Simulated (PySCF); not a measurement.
# KN (triplet) at other levels of theory

Starting from one script, swap the method and compare what comes out for KN (triplet).

Computed with PySCF 2.14.0. Level: each script names its method and basis.

4 further runs of the same task are left out: 4 that didn't finish.

## (1) Where the work starts

KN (triplet): 2 atoms, charge 0, spin multiplicity 3.

Bond lengths: K1–N2 2.600 Å.

## (2) The base run

File input.py:

```python
from pyscf import gto, scf
from pyscf.geomopt.geometric_solver import optimize

mol = gto.M(
    atom='K 0 0 0; N 0 0 2.6',
    basis='jorge-dzp-dkh',
    charge=0,
    spin=2,
    verbose=4,
)
mf = scf.ROHF(mol)
mf = mf.sfx2c1e()
mf = mf.newton()
mf.kernel()
mol_eq = optimize(mf, maxsteps=30)
print('optimised geometry (angstrom)')
print(mol_eq.tostring('raw'))
print('orbital energies (hartree):', mf.mo_energy[..., max(0, mol.nelec[1]-3):mol.nelec[0]+3].round(4))
```

On the command line:

```console
OMP_NUM_THREADS=1 python input.py
```

The log of the run:

```text
PySCF version 2.14.0

[INPUT] verbose = 4
[INPUT] num. atoms = 2
[INPUT] num. electrons = 26
[INPUT] charge = 0
[INPUT] spin (= nelec alpha-beta = 2S) = 2
[INPUT] symmetry False subgroup None
[INPUT] Mole.unit = angstrom
[INPUT] Symbol           X                Y                Z      unit          X                Y                Z       unit  Magmom
[INPUT]  1 K      0.000000000000   0.000000000000   0.000000000000 AA    0.000000000000   0.000000000000   0.000000000000 Bohr   0.0
[INPUT]  2 N      0.000000000000   0.000000000000   2.600000000000 AA    0.000000000000   0.000000000000   4.913287923869 Bohr   0.0

nuclear repulsion = 27.0694496355231
number of shells = 22
number of NR pGTOs = 85
number of NR cGTOs = 46
basis = jorge-dzp-dkh
ecp = {}

******** <class 'pyscf.soscf.newton_ah.SecondOrdersfX2C1eROHF'> ********
method = SecondOrdersfX2C1eROHF
initial guess = minao
damping factor = 0
level_shift factor = 0
DIIS = <class 'pyscf.scf.diis.CDIIS'>
diis_start_cycle = 1
diis_space = 8
diis_damp = 0
SCF conv_tol = 1e-09
SCF conv_tol_grad = None
SCF max_cycles = 50
direct_scf = True
direct_scf_tol = 1e-13
num. doubly occ = 12  num. singly occ = 2

******** <class 'pyscf.x2c.sfx2c1e.SpinFreeX2CHelper'> ********
approx = 1e
xuncontract = 1
******** <class 'pyscf.x2c.sfx2c1e.sfX2C1eROHF'> Newton solver flags ********
SCF tol = 1e-09
conv_tol_grad = None
max. SCF cycles = 50
direct_scf = True
direct_scf_tol = 1e-13
max_cycle_inner = 12
max_stepsize = 0.05
ah_start_tol = 1e+09
ah_level_shift = 0
ah_conv_tol = 1e-12
ah_lindep = 1e-14
ah_start_cycle = 1
ah_max_cycle = 40
ah_grad_trust_region = 2.5
kf_interval = 4
kf_trust_region = 5
canonicalization = True
Set conv_tol_grad to 3.16228e-05
  HOMO = -0.195305108477122  LUMO = -0.045473553859479  gap/eV = 4.07712
Initial guess E= -655.820887640642  |g|= 0.11659
macro= 0  E= -655.827093741029  delta_E= -0.0062061  |g|= 0.000604425  3 KF 13 JK
macro= 1  E= -655.827093752058  delta_E= -1.10299e-08  |g|= 1.35686e-05  2 KF 6 JK
macro= 2  E= -655.827093752058  delta_E= 0  |g|= 8.46966e-06  1 KF 2 JK
Canonicalize SCF orbitals
macro X = 3  E=-655.827093752058  |g|= 8.46966e-06  total 7 KF 25 JK

WARN: HOMO -0.00045824354802477025 > LUMO -0.005193946625290893 was found in the canonicalized orbitals.

converged SCF energy = -655.827093752058
Create scanner for <class 'pyscf.grad.rohf.Gradients'>
Create scanner for <class 'pyscf.soscf.newton_ah.SecondOrdersfX2C1eROHF'>
input.py

Current date and time:

#|     Arguments passed to driver run_optimizer():      |#
logIni                    <dir>
maxiter                   30
----------------------------------------------------------
Custom engine selected.
Bonds will be generated from interatomic distances less than 1.20 times sum of covalent radii
6 internal coordinates being used (instead of 6 Cartesians)
Internal coordinate system (atoms numbered from 1):
Distance 1-2
Translation-X 1-2
Translation-Y 1-2
Translation-Z 1-2
Rotation-A 1-2
Rotation-B 1-2
Rotation-C 1-2
> ===== Optimization Info: ====
> Job type: Energy minimization
> Maximum number of optimization cycles: 30
> Initial / maximum trust radius (Angstrom): 0.100 / 0.300
> Convergence Criteria:
> Will converge when all 5 criteria are reached:
>  |Delta-E| < 1.00e-06
>  RMS-Grad  < 3.00e-04
>  Max-Grad  < 4.50e-04
>  RMS-Disp  < 1.20e-03
>  Max-Disp  < 1.80e-03
> === End Optimization Info ===

Geometry optimization cycle 1
Cartesian coordinates (Angstrom)
 Atom        New coordinates             dX        dY        dZ
   K   0.000000   0.000000   0.000000    0.000000  0.000000  0.000000
   N   0.000000   0.000000   2.600000    0.000000  0.000000  0.000000

WARN: Mole.unit (angstrom) is changed to Bohr

New geometry
   1 K      0.000000000000   0.000000000000   0.000000000000 AA    0.000000000000   0.000000000000   0.000000000000 Bohr
   2 N      0.000000000000   0.000000000000   2.600000000000 AA    0.000000000000   0.000000000000   4.913287923869 Bohr

******** <class 'pyscf.scf.hf.SecondOrdersfX2C1eROHF_Scanner'> ********
method = SecondOrdersfX2C1eROHF_Scanner
initial guess = minao
damping factor = 0
level_shift factor = 0
DIIS = <class 'pyscf.scf.diis.CDIIS'>
diis_start_cycle = 1
diis_space = 8
diis_damp = 0
SCF conv_tol = 1e-09
SCF conv_tol_grad = None
SCF max_cycles = 50
direct_scf = True
direct_scf_tol = 1e-13
num. doubly occ = 12  num. singly occ = 2

******** <class 'pyscf.x2c.sfx2c1e.SpinFreeX2CHelper'> ********
approx = 1e
xuncontract = 1
******** <class 'pyscf.x2c.sfx2c1e.sfX2C1eROHF'> Newton solver flags ********
SCF tol = 1e-09
conv_tol_grad = None
max. SCF cycles = 50
direct_scf = True
direct_scf_tol = 1e-13
max_cycle_inner = 12
max_stepsize = 0.05
ah_start_tol = 1e+09
ah_level_shift = 0
ah_conv_tol = 1e-12
ah_lindep = 1e-14
ah_start_cycle = 1
ah_max_cycle = 40
ah_grad_trust_region = 2.5
kf_interval = 4
kf_trust_region = 5
canonicalization = True
Set conv_tol_grad to 3.16228e-05

WARN: HOMO -0.00045824354908233 >= LUMO -0.00519394662493026

Initial guess E= -655.827093752065  |g|= 9.72218e-07
macro= 0  E= -655.827093752065  delta_E= -1.13687e-13  |g|= 9.72218e-07  1 KF 2 JK
Canonicalize SCF orbitals
macro X = 1  E=-655.827093752065  |g|= 9.72218e-07  total 2 KF 4 JK

WARN: HOMO -0.00045813438351391866 > LUMO -0.005193981392608326 was found in the canonicalized orbitals.

converged SCF energy = -655.827093752065

******** <class 'pyscf.grad.rhf.Gradients_Scanner'> for <class 'pyscf.scf.hf.SecondOrdersfX2C1eROHF_Scanner'> ********
unit = Eh/Bohr
--------------- SecondOrdersfX2C1eROHF_Scanner gradients ---------------
         x                y                z
0 K     0.0000000000     0.0000000000     0.0024128198
1 N    -0.0000000000    -0.0000000000    -0.0024128198
----------------------------------------------
cycle 1: E = -655.827093752  dE = -655.827  norm(grad) = 0.00341224
Step    0 : Gradient = 2.413e-03/2.413e-03 (rms/max) Energy = -655.8270937521
Hessian Eigenvalues: 4.44585e-02 5.00000e-02 5.00000e-02 ... 5.00000e-02 5.00000e-02 5.00000e-02

Geometry optimization cycle 2
Cartesian coordinates (Angstrom)
 Atom        New coordinates             dX        dY        dZ
   K  -0.000000  -0.000000  -0.014360   -0.000000 -0.000000 -0.014360
   N   0.000000   0.000000   2.614360    0.000000  0.000000  0.014360
New geometry
   1 K     -0.000000000072  -0.000000000006  -0.014359552795 AA   -0.000000000136  -0.000000000012  -0.027135622054 Bohr
   2 N      0.000000000072   0.000000000006   2.614359552794 AA    0.000000000136   0.000000000012   4.940423545921 Bohr

******** <class 'pyscf.scf.hf.SecondOrdersfX2C1eROHF_Scanner'> ********
method = SecondOrdersfX2C1eROHF_Scanner
initial guess = minao
damping factor = 0
level_shift factor = 0
DIIS = <class 'pyscf.scf.diis.CDIIS'>
diis_start_cycle = 1
diis_space = 8
diis_damp = 0
SCF conv_tol = 1e-09
SCF conv_tol_grad = None
SCF max_cycles = 50
direct_scf = True
direct_scf_tol = 1e-13
num. doubly occ = 12  num. singly occ = 2

******** <class 'pyscf.x2c.sfx2c1e.SpinFreeX2CHelper'> ********
approx = 1e
xuncontract = 1
******** <class 'pyscf.x2c.sfx2c1e.sfX2C1eROHF'> Newton solver flags ********
SCF tol = 1e-09
conv_tol_grad = None
max. SCF cycles = 50
direct_scf = True
direct_scf_tol = 1e-13
max_cycle_inner = 12
max_stepsize = 0.05
ah_start_tol = 1e+09
ah_level_shift = 0
ah_conv_tol = 1e-12
ah_lindep = 1e-14
ah_start_cycle = 1
ah_max_cycle = 40
ah_grad_trust_region = 2.5
kf_interval = 4
kf_trust_region = 5
canonicalization = True
Set conv_tol_grad to 3.16228e-05

WARN: HOMO 0.00162568215952932 >= LUMO -0.00535541411935532

Initial guess E= -655.827149919394  |g|= 0.00247651
macro= 0  E= -655.827156392389  delta_E= -6.47299e-06  |g|= 0.000448855  2 KF 9 JK
macro= 1  E= -655.827156392389  delta_E= 0  |g|= 4.71819e-06  1 KF 2 JK
Canonicalize SCF orbitals
macro X = 2  E=-655.827156392389  |g|= 4.71819e-06  total 4 KF 14 JK

WARN: HOMO 0.00048182213023857445 > LUMO -0.0055775647225833995 was found in the canonicalized orbitals.

converged SCF energy = -655.827156392389

******** <class 'pyscf.grad.rhf.Gradients_Scanner'> for <class 'pyscf.scf.hf.SecondOrdersfX2C1eROHF_Scanner'> ********
unit = Eh/Bohr
--------------- SecondOrdersfX2C1eROHF_Scanner gradients ---------------
         x                y                z
0 K     0.0000000000     0.0000000000    -0.0000598785
1 N    -0.0000000000    -0.0000000000     0.0000598785
----------------------------------------------
cycle 2: E = -655.827156392  dE = -6.26403e-05  norm(grad) = 8.46809e-05
Step    1 : Displace = 1.436e-02/1.436e-02 (rms/max) Trust = 1.000e-01 (=) Grad = 5.988e-05/5.988e-05 (rms/max) E (change) = -655.8271563924 (-6.264e-05) Quality = 0.957
Hessian Eigenvalues: 4.55618e-02 5.00000e-02 5.00000e-02 ... 5.00000e-02 5.00000e-02 5.00000e-02

Geometry optimization cycle 3
Cartesian coordinates (Angstrom)
 Atom        New coordinates             dX        dY        dZ
   K  -0.000000  -0.000000  -0.014012   -0.000000 -0.000000  0.000348
   N   0.000000   0.000000   2.614012    0.000000  0.000000 -0.000348
New geometry
   1 K     -0.000000000085  -0.000000000009  -0.014011824111 AA   -0.000000000161  -0.000000000017  -0.026478510076 Bohr
   2 N      0.000000000085   0.000000000009   2.614011824109 AA    0.000000000161   0.000000000017   4.939766433940 Bohr

******** <class 'pyscf.scf.hf.SecondOrdersfX2C1eROHF_Scanner'> ********
method = SecondOrdersfX2C1eROHF_Scanner
initial guess = minao
damping factor = 0
level_shift factor = 0
DIIS = <class 'pyscf.scf.diis.CDIIS'>
diis_start_cycle = 1
diis_space = 8
diis_damp = 0
SCF conv_tol = 1e-09
SCF conv_tol_grad = None
SCF max_cycles = 50
direct_scf = True
direct_scf_tol = 1e-13
num. doubly occ = 12  num. singly occ = 2

******** <class 'pyscf.x2c.sfx2c1e.SpinFreeX2CHelper'> ********
approx = 1e
xuncontract = 1
******** <class 'pyscf.x2c.sfx2c1e.sfX2C1eROHF'> Newton solver flags ********
SCF tol = 1e-09
conv_tol_grad = None
max. SCF cycles = 50
direct_scf = True
direct_scf_tol = 1e-13
max_cycle_inner = 12
max_stepsize = 0.05
ah_start_tol = 1e+09
ah_level_shift = 0
ah_conv_tol = 1e-12
ah_lindep = 1e-14
ah_start_cycle = 1
ah_max_cycle = 40
ah_grad_trust_region = 2.5
kf_interval = 4
kf_trust_region = 5
canonicalization = True
Set conv_tol_grad to 3.16228e-05

WARN: HOMO 0.000433154227244616 >= LUMO -0.0055730832257432

Initial guess E= -655.82715643023  |g|= 5.80465e-05
macro= 0  E= -655.827156433892  delta_E= -3.6614e-09  |g|= 5.80465e-05  1 KF 5 JK
macro= 1  E= -655.827156433892  delta_E= -2.27374e-13  |g|= 1.04085e-05  1 KF 2 JK
Canonicalize SCF orbitals
macro X = 2  E=-655.827156433892  |g|= 1.04085e-05  total 3 KF 10 JK

WARN: HOMO 0.0004591550805820684 > LUMO -0.005568279587148056 was found in the canonicalized orbitals.

converged SCF energy = -655.827156433892

******** <class 'pyscf.grad.rhf.Gradients_Scanner'> for <class 'pyscf.scf.hf.SecondOrdersfX2C1eROHF_Scanner'> ********
unit = Eh/Bohr
--------------- SecondOrdersfX2C1eROHF_Scanner gradients ---------------
         x                y                z
0 K     0.0000000000     0.0000000000    -0.0000031686
1 N    -0.0000000000    -0.0000000000     0.0000031686
----------------------------------------------
cycle 3: E = -655.827156434  dE = -4.1503e-08  norm(grad) = 4.48102e-06
Step    2 : Displace = 3.477e-04/3.477e-04 (rms/max) Trust = 1.414e-01 (+) Grad = 3.169e-06/3.169e-06 (rms/max) E (change) = -655.8271564339 (-4.150e-08) Quality = 1.055
Hessian Eigenvalues: 4.55618e-02 5.00000e-02 5.00000e-02 ... 5.00000e-02 5.00000e-02 5.00000e-02
Converged! =D

    #| If this code has benefited your research, please support us by citing: |#
    #| Wang, L.-P.; Song, C.C. (2016) "Geometry optimization made simple with |#
    #| translation and rotation coordinates", J. Chem, Phys. 144, 214108.     |#
    #|                                     |#
optimised geometry (angstrom)
K          -0.00000000       -0.00000000       -0.01401182
N           0.00000000        0.00000000        2.61401182
orbital energies (hartree): [-9.441e-01 -7.556e-01 -2.231e-01 -5.000e-04 -5.000e-04 -5.200e-03
  7.210e-02  7.210e-02]
```

Run time: 2.6 s. Hardware: 1 thread of Arm Neoverse V2, shared host; peak memory 0.15 GiB.

Base result: at the starting geometry E(SCF) = -655.827094 Eh, 3 macro-iterations, optimised bond 2.628 Å in 3 steps; the optimisation lowers the energy by 0.002 eV.

The triplet is typed in the script; nothing here shows that it is the ground state.

Relaxation path:

| step | energy from step 1 (hartree) |
| --- | --- |
| 1 | 0.000000 |
| 2 | -0.000063 |
| 3 | -0.000063 |

The bond:

| bond | before (Å) | after (Å) | change (Å) |
| --- | --- | --- | --- |
| K1–N2 | 2.600 | 2.628 | +0.028 |

## (3) Slater, (ROKS)

Variant 1 changes functional: none (Hartree–Fock) → slater,; SCF type: ROHF → ROKS; step after the SCF: optimize → analyze.

File input.py:

```python
from pyscf import gto, dft

mol = gto.M(
    atom='K 0 0 0; N 0 0 2.6',
    basis='jorge-dzp-dkh',
    charge=0,
    spin=2,
    verbose=4,
)
mf = dft.ROKS(mol, xc='slater,')
mf = mf.sfx2c1e()
mf = mf.newton()
mf.kernel()
mf.analyze()
print('orbital energies (hartree):', mf.mo_energy[..., max(0, mol.nelec[1]-3):mol.nelec[0]+3].round(4))
```

On the command line:

```console
OMP_NUM_THREADS=1 python input.py
```

The log of the run:

```text
[... 20 set-up lines left out, the same as in an earlier log ...]
******** <class 'pyscf.soscf.newton_ah.SecondOrdersfX2C1eROKS'> ********
method = SecondOrdersfX2C1eROKS
[... 13 set-up lines left out, the same as in an earlier log ...]
XC library pyscf.dft.libxc version 7.0.0
    S. Lehtola, C. Steigemann, M. J.T. Oliveira, and M. A.L. Marques.,  SoftwareX 7, 1–5 (2018)
XC functionals = slater,
    P. A. M. Dirac.,  Math. Proc. Cambridge Philos. Soc. 26, 376 (1930)
    F. Bloch.,  Z. Phys. 57, 545 (1929)
radial grids:
    Treutler-Ahlrichs [JCP 102, 346 (1995); DOI:10.1063/1.469408] (M4) radial grids
[... 1 set-up line left out, the same as in an earlier log ...]
becke partition: Becke, JCP 88, 2547 (1988); DOI:10.1063/1.454033
pruning grids: <function nwchem_prune>
grids dens level: 3
symmetrized grids: False
atomic radii adjust function: <function treutler_atomic_radii_adjust>
small_rho_cutoff = 0
[... 4 set-up lines left out, the same as in an earlier log ...]
******** <class 'pyscf.x2c.sfx2c1e.sfX2C1eROKS'> Newton solver flags ********
[... 18 set-up lines left out, the same as in an earlier log ...]
tot grids = 33944
  HOMO = -0.170885406319457  LUMO = -0.0531719948041928  gap/eV = 3.20315
Initial guess E= -652.661377124192  |g|= 0.212716
macro= 0  E= -652.66996771848  delta_E= -0.00859059  |g|= 0.212716  1 KF 5 JK
macro= 1  E= -652.643633860908  delta_E= 0.0263339  |g|= 0.970766  2 KF 14 JK
macro= 2  E= -652.696929506851  delta_E= -0.0532956  |g|= 0.183055  3 KF 9 JK
macro= 3  E= -652.698219342241  delta_E= -0.00128984  |g|= 0.00496003  3 KF 10 JK
macro= 4  E= -652.698221651753  delta_E= -2.30951e-06  |g|= 7.53015e-05  2 KF 8 JK
macro= 5  E= -652.698221651753  delta_E= -3.41061e-13  |g|= 3.00178e-06  1 KF 2 JK
Canonicalize SCF orbitals
macro X = 6  E=-652.698221651753  |g|= 3.00178e-06  total 13 KF 55 JK
converged SCF energy = -652.698221651753
**** SCF Summaries ****
Total Energy =                        -652.698221651753329
Nuclear Repulsion Energy =              27.069449635523078
One-electron Energy =                 -955.709186578171852
Two-electron Energy =                  275.941515290895495
Two-electron Coulomb Energy =          312.145809848691556
DFT Exchange-Correlation Energy =      -36.204294557796047
HOMO-LUMO gap [eV] =                     3.203145080472969
**** MO energy ****
                Roothaan           | alpha              | beta
MO #1   energy= -128.853012224859  | -128.853033237537  | -128.85299121218   occ= 2
MO #2   energy= -13.7796206816378  | -13.7992916634184  | -13.7599496998573  occ= 2
MO #3   energy= -12.8410051211732  | -12.8410279490542  | -12.8409822932922  occ= 2
MO #4   energy= -10.1916487486814  | -10.1916823282788  | -10.1916151690841  occ= 2
MO #5   energy= -10.1916487486453  | -10.1916823282426  | -10.1916151690479  occ= 2
MO #6   energy= -10.1907617447754  | -10.1907784691692  | -10.1907450203815  occ= 2
MO #7   energy= -1.22117132700926  | -1.22128710143007  | -1.22105555258847  occ= 2
MO #8   energy= -0.625245079133497 | -0.625410337887657 | -0.625079820379338 occ= 2
MO #9   energy= -0.625245079127634 | -0.625410337881797 | -0.625079820373472 occ= 2
MO #10  energy= -0.62211363634013  | -0.623514784556417 | -0.620712488123843 occ= 2
MO #11  energy= -0.475591692061966 | -0.534372428781968 | -0.416810955341963 occ= 2
MO #12  energy= -0.079179507438136 | -0.104647577994841 | -0.0537114368814302 occ= 2
MO #13  energy= -0.0807611897036163 | -0.14873622138127  | -0.0127861580259629 occ= 1
MO #14  energy= -0.0807611896905989 | -0.148736221369464 | -0.0127861580117332 occ= 1
MO #15  energy= -0.045436375567264 | -0.0516298974540023 | -0.039242853680526 occ= 0
MO #16  energy= 0.0193663308893282 | 0.0173061945327225 | 0.0214264672459319 occ= 0
MO #17  energy= 0.0193663309056623 | 0.0173061945503099 | 0.0214264672607167 occ= 0
MO #18  energy= 0.0368803250281098 | 0.0331493212682941 | 0.040611328787924  occ= 0
MO #19  energy= 0.0555663643305639 | 0.0523128314932421 | 0.058819897167907  occ= 0
MO #20  energy= 0.0967363714097264 | 0.0939829522354406 | 0.0994897905840105 occ= 0
MO #21  energy= 0.0967363800735297 | 0.0939829510358694 | 0.0994898091111906 occ= 0
MO #22  energy= 0.123137399325749  | 0.112904698684318  | 0.133370099967176  occ= 0
MO #23  energy= 0.123137399339742  | 0.112904698696634  | 0.133370099982844  occ= 0
MO #24  energy= 0.167109364553222  | 0.152860999169021  | 0.181357729937422  occ= 0
MO #25  energy= 0.618083551011376  | 0.594600441991772  | 0.641566660030981  occ= 0
MO #26  energy= 0.651232617362095  | 0.602417993726404  | 0.700047240997786  occ= 0
MO #27  energy= 0.651232617375742  | 0.602417993740219  | 0.700047241011262  occ= 0
MO #28  energy= 1.09702924125269   | 1.0530376897207    | 1.14102079278468   occ= 0
MO #29  energy= 1.56721126968511   | 1.56685180196761   | 1.56757073740258   occ= 0
MO #30  energy= 1.56721126971699   | 1.5668518019995    | 1.56757073743448   occ= 0
MO #31  energy= 1.65418337007052   | 1.64826645629716   | 1.66010028384389   occ= 0
MO #32  energy= 2.0002612160568    | 1.92005203374931   | 2.0804703983643    occ= 0
MO #33  energy= 2.00027658850948   | 1.9200665597135    | 2.08048661730547   occ= 0
MO #34  energy= 2.00814720370199   | 1.95812174929597   | 2.05817265810801   occ= 0
MO #35  energy= 2.00814720372146   | 1.95812174931546   | 2.05817265812745   occ= 0
MO #36  energy= 2.0338231729129    | 1.99277231793642   | 2.07487402788938   occ= 0
MO #37  energy= 8.64966383127293   | 8.64950082785425   | 8.64982683469157   occ= 0
MO #38  energy= 11.2562459793799   | 11.2561493817212   | 11.2563425770387   occ= 0
MO #39  energy= 11.2562459794099   | 11.2561493817512   | 11.2563425770686   occ= 0
MO #40  energy= 11.3168661232307   | 11.3166983047731   | 11.3170339416882   occ= 0
MO #41  energy= 24.8729069318716   | 24.838724646552    | 24.9070892171912   occ= 0
MO #42  energy= 47.4949630119072   | 47.4949132226814   | 47.495012801133    occ= 0
MO #43  energy= 47.4949630119255   | 47.4949132226999   | 47.4950128011514   occ= 0
MO #44  energy= 47.5359041751599   | 47.5358603480445   | 47.5359480022754   occ= 0
MO #45  energy= 125.227756994908   | 125.227717606101   | 125.227796383715   occ= 0
MO #46  energy= 857.074770180656   | 857.074754411661   | 857.074785949659   occ= 0
 ** Mulliken pop on meta-lowdin orthogonal AOs  **
 ** Mulliken pop  **
pop of  0 K 1s            1.99999
pop of  0 K 2s            1.99978
pop of  0 K 3s            1.99935
pop of  0 K 4s            0.42367
pop of  0 K 5s            0.02006
pop of  0 K 6s            0.01064
pop of  0 K 7s            0.00226
pop of  0 K 8s            0.00105
pop of  0 K 2px           1.99988
pop of  0 K 2py           1.99988
pop of  0 K 2pz           1.99988
pop of  0 K 3px           1.99921
pop of  0 K 3py           1.99921
pop of  0 K 3pz           1.99846
pop of  0 K 4px           0.00715
pop of  0 K 4py           0.00715
pop of  0 K 4pz           0.00772
pop of  0 K 5px           0.00068
pop of  0 K 5py           0.00068
pop of  0 K 5pz           0.00030
pop of  0 K 6px           0.00191
pop of  0 K 6py           0.00191
pop of  0 K 6pz           0.00291
pop of  0 K 7px           0.00015
pop of  0 K 7py           0.00015
pop of  0 K 7pz           0.00023
pop of  0 K 3dxy          0.00000
pop of  0 K 3dyz          0.00958
pop of  0 K 3dz^2         0.00115
pop of  0 K 3dxz          0.00958
pop of  0 K 3dx2-y2       0.00000
pop of  1 N 1s            1.99981
pop of  1 N 2s            1.96917
pop of  1 N 3s            0.00227
pop of  1 N 4s            0.00024
pop of  1 N 2px           0.97270
pop of  1 N 2py           0.97270
pop of  1 N 2pz           1.53871
pop of  1 N 3px           0.00863
pop of  1 N 3py           0.00863
pop of  1 N 3pz           0.02218
pop of  1 N 3dxy          0.00000
pop of  1 N 3dyz          0.00010
pop of  1 N 3dz^2         0.00015
pop of  1 N 3dxz          0.00010
pop of  1 N 3dx2-y2       0.00000
 ** Mulliken atomic charges  **
charge of    0K =      0.49538
charge of    1N =     -0.49538
Dipole moment(X, Y, Z, Debye): -0.00000,  0.00000, -5.75391
orbital energies (hartree): [-0.6221 -0.4756 -0.0792 -0.0808 -0.0808 -0.0454  0.0194  0.0194]
```

It took 4.6 s on 1 thread of Arm Neoverse V2, shared host; peak memory 0.16 GiB.

The functional (slater,) was meant as a poor choice, so the numbers below may not describe KN (triplet) as the base run means it. Result: E(SCF) = -652.698222 Eh, 6 macro-iterations, μ = 5.75 D.

The bond length is a typed value, not an optimised one.

[end of part 1 of 3]
